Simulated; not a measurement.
# Molecular dynamics of Li7H6Cl2O6, charge -1

input.yaml

```yaml
crystal:
  lattice:
    - [5.56674, 0.0, 0.0]
    - [0.0, 7.628015, 0.0]
    - [-0.489202, 0.0, 6.383111]
  atoms:
    - { symbol: Li, position: [0.928098, 0.75, 0.082242] }
    - { symbol: Li, position: [0.071902, 0.25, 0.917758] }
    - { symbol: Li, position: [0.609511, 0.75, 0.33169] }
    - { symbol: Li, position: [0.390489, 0.25, 0.66831] }
    - { symbol: Li, position: [0.353315, 0.515458, 0.143145] }
    - { symbol: Li, position: [0.646685, 0.015458, 0.856855] }
    - { symbol: Li, position: [0.353315, 0.984542, 0.143145] }
    - { symbol: H, position: [0.178563, 0.75, 0.381003] }
    - { symbol: H, position: [0.821437, 0.25, 0.618997] }
    - { symbol: H, position: [0.191725, 0.535844, 0.771634] }
    - { symbol: H, position: [0.808275, 0.035844, 0.228366] }
    - { symbol: H, position: [0.808275, 0.464156, 0.228366] }
    - { symbol: H, position: [0.191725, 0.964156, 0.771634] }
    - { symbol: Cl, position: [0.821847, 0.75, 0.682443] }
    - { symbol: Cl, position: [0.178153, 0.25, 0.317557] }
    - { symbol: O, position: [0.251658, 0.75, 0.245949] }
    - { symbol: O, position: [0.748342, 0.25, 0.754051] }
    - { symbol: O, position: [0.710632, 0.55486, 0.152962] }
    - { symbol: O, position: [0.289368, 0.05486, 0.847038] }
    - { symbol: O, position: [0.289368, 0.44514, 0.847038] }
    - { symbol: O, position: [0.710632, 0.94514, 0.152962] }
total_charge: -1
basis:
  ecutwfc: 420.0
kpoints:
  mp_grid: { grid: [2, 2, 2] }
hamiltonian:
  xc: pbe
scf:
  occupations: { method: fermi_dirac, width: 0.05 }
  lower_state_search: "off"
md:
  timestep: 1.5
  n_steps: 180
  ensemble: nve
  temperature: 2400.0
  initial_velocities: maxwell_boltzmann
  seed: 324674
```

Launched with:

```bash
$ dft run input.yaml --threads 1 --pin off --max-ram 3072MiB --backend cpu --events-out ev --progress --plain --runs-dir out
```

It starts from an unrelaxed structure (largest force component 1.21 eV/Å).

Output, in part (step lines):

```
md step     0: t =     0.00 fs  T =  2400.0 K  F+E_penalty+E_count = -7107.59692303 eV  E_kin = 6.204480 eV  conserved = -7101.39244308 eV  (10 SCF iters)
md step     1: t =     1.50 fs  T =  2267.6 K  F+E_penalty+E_count = -7107.13615898 eV  E_kin = 5.862101 eV  conserved = -7101.27405780 eV  (10 SCF iters)
md step     2: t =     3.00 fs  T =  2274.6 K  F+E_penalty+E_count = -7107.29719530 eV  E_kin = 5.880255 eV  conserved = -7101.41694018 eV  (9 SCF iters)
md step     3: t =     4.50 fs  T =  2202.2 K  F+E_penalty+E_count = -7107.07159980 eV  E_kin = 5.693105 eV  conserved = -7101.37849469 eV  (10 SCF iters)
md step     4: t =     6.00 fs  T =  1990.0 K  F+E_penalty+E_count = -7106.47640607 eV  E_kin = 5.144454 eV  conserved = -7101.33195234 eV  (9 SCF iters)
md step     5: t =     7.50 fs  T =  1889.7 K  F+E_penalty+E_count = -7106.22977898 eV  E_kin = 4.885330 eV  conserved = -7101.34444933 eV  (8 SCF iters)
md step     6: t =     9.00 fs  T =  1808.6 K  F+E_penalty+E_count = -7106.09869260 eV  E_kin = 4.675492 eV  conserved = -7101.42320057 eV  (9 SCF iters)
md step     7: t =    10.50 fs  T =  1536.5 K  F+E_penalty+E_count = -7105.23508367 eV  E_kin = 3.972238 eV  conserved = -7101.26284567 eV  (9 SCF iters)
[... lines left out ...]
md step   180: t =   270.00 fs  T =  2013.3 K  F+E_penalty+E_count = -7100.49966447 eV  E_kin = 5.204705 eV  conserved = -7095.29495930 eV  (10 SCF iters)
```

The steps, from the saved trajectory:

```json
{"time (fs)": "0.0", "T (K)": "2400", "potential energy less start (eV)": "0.000", "conserved less start (meV/atom)": "0.00"}
{"time (fs)": "9.0", "T (K)": "1809", "potential energy less start (eV)": "1.498", "conserved less start (meV/atom)": "-1.46"}
{"time (fs)": "18.0", "T (K)": "1247", "potential energy less start (eV)": "2.935", "conserved less start (meV/atom)": "-2.19"}
{"time (fs)": "27.0", "T (K)": "1339", "potential energy less start (eV)": "2.710", "conserved less start (meV/atom)": "-1.50"}
{"time (fs)": "36.0", "T (K)": "1286", "potential energy less start (eV)": "2.894", "conserved less start (meV/atom)": "0.71"}
{"time (fs)": "45.0", "T (K)": "1371", "potential energy less start (eV)": "2.711", "conserved less start (meV/atom)": "2.47"}
{"time (fs)": "54.0", "T (K)": "1370", "potential energy less start (eV)": "2.723", "conserved less start (meV/atom)": "2.80"}
{"time (fs)": "63.0", "T (K)": "1073", "potential energy less start (eV)": "3.538", "conserved less start (meV/atom)": "5.18"}
{"time (fs)": "72.0", "T (K)": "1134", "potential energy less start (eV)": "3.374", "conserved less start (meV/atom)": "4.86"}
{"time (fs)": "81.0", "T (K)": "1352", "potential energy less start (eV)": "2.778", "conserved less start (meV/atom)": "3.30"}
{"time (fs)": "90.0", "T (K)": "1356", "potential energy less start (eV)": "2.805", "conserved less start (meV/atom)": "5.07"}
{"time (fs)": "99.0", "T (K)": "1383", "potential energy less start (eV)": "2.832", "conserved less start (meV/atom)": "9.63"}
{"time (fs)": "108.0", "T (K)": "1664", "potential energy less start (eV)": "2.341", "conserved less start (meV/atom)": "20.80"}
{"time (fs)": "117.0", "T (K)": "1861", "potential energy less start (eV)": "2.271", "conserved less start (meV/atom)": "41.82"}
{"time (fs)": "126.0", "T (K)": "1633", "potential energy less start (eV)": "2.941", "conserved less start (meV/atom)": "45.57"}
{"time (fs)": "135.0", "T (K)": "1564", "potential energy less start (eV)": "2.712", "conserved less start (meV/atom)": "26.25"}
{"time (fs)": "144.0", "T (K)": "1168", "potential energy less start (eV)": "3.920", "conserved less start (meV/atom)": "35.03"}
{"time (fs)": "153.0", "T (K)": "1422", "potential energy less start (eV)": "3.021", "conserved less start (meV/atom)": "23.48"}
{"time (fs)": "162.0", "T (K)": "1334", "potential energy less start (eV)": "3.548", "conserved less start (meV/atom)": "37.73"}
{"time (fs)": "171.0", "T (K)": "1625", "potential energy less start (eV)": "3.309", "conserved less start (meV/atom)": "62.22"}
{"time (fs)": "180.0", "T (K)": "1024", "potential energy less start (eV)": "5.353", "conserved less start (meV/atom)": "85.48"}
{"time (fs)": "189.0", "T (K)": "1186", "potential energy less start (eV)": "4.537", "conserved less start (meV/atom)": "66.54"}
{"time (fs)": "198.0", "T (K)": "1274", "potential energy less start (eV)": "5.952", "conserved less start (meV/atom)": "144.84"}
{"time (fs)": "207.0", "T (K)": "1404", "potential energy less start (eV)": "5.620", "conserved less start (meV/atom)": "145.00"}
{"time (fs)": "216.0", "T (K)": "1126", "potential energy less start (eV)": "5.707", "conserved less start (meV/atom)": "114.88"}
{"time (fs)": "225.0", "T (K)": "1737", "potential energy less start (eV)": "4.570", "conserved less start (meV/atom)": "136.02"}
{"time (fs)": "234.0", "T (K)": "1978", "potential energy less start (eV)": "4.073", "conserved less start (meV/atom)": "141.99"}
{"time (fs)": "243.0", "T (K)": "1725", "potential energy less start (eV)": "7.873", "conserved less start (meV/atom)": "291.80"}
{"time (fs)": "252.0", "T (K)": "1652", "potential energy less start (eV)": "8.037", "conserved less start (meV/atom)": "290.70"}
{"time (fs)": "261.0", "T (K)": "1868", "potential energy less start (eV)": "7.482", "conserved less start (meV/atom)": "290.75"}
{"time (fs)": "270.0", "T (K)": "2013", "potential energy less start (eV)": "7.097", "conserved less start (meV/atom)": "290.36"}
```

The run went to its last step. The conserved energy changed by up to 290 meV per atom, so the integration failed: the time step of 1.5 fs is too long for the fastest motions that this run met, and the later frames carry no physical meaning.

Mean squared displacements from the first frame to the last, about the centre of mass: Li 2.99 Å², H 5.10 Å², Cl 2.16 Å², O 0.58 Å².

Last frame:

```xyz
21
Lattice="5.5667 0.0000 0.0000 0.0000 7.6280 0.0000 -0.4892 0.0000 6.3831" Properties=species:S:1:pos:R:3
Li 5.053 5.435 0.969
Li -0.598 3.034 6.186
Li 2.396 7.585 1.788
Li 1.960 1.982 4.868
Li 1.952 4.315 0.385
Li 3.423 1.883 7.353
Li 2.133 6.176 -1.395
H 1.099 6.863 0.058
H 3.559 0.535 5.904
H 2.890 5.251 2.083
H 5.000 0.112 1.774
H 4.375 3.833 2.288
H 0.308 8.541 5.465
Cl 3.241 5.082 3.395
Cl 2.060 2.113 2.694
O 1.330 6.256 0.806
O 3.645 1.454 5.596
O 4.375 3.794 1.327
O 0.591 0.038 5.168
O 0.741 3.453 5.508
O 4.281 7.149 1.456
```

The run took 8.7 min on 1 CPU thread of a shared host.
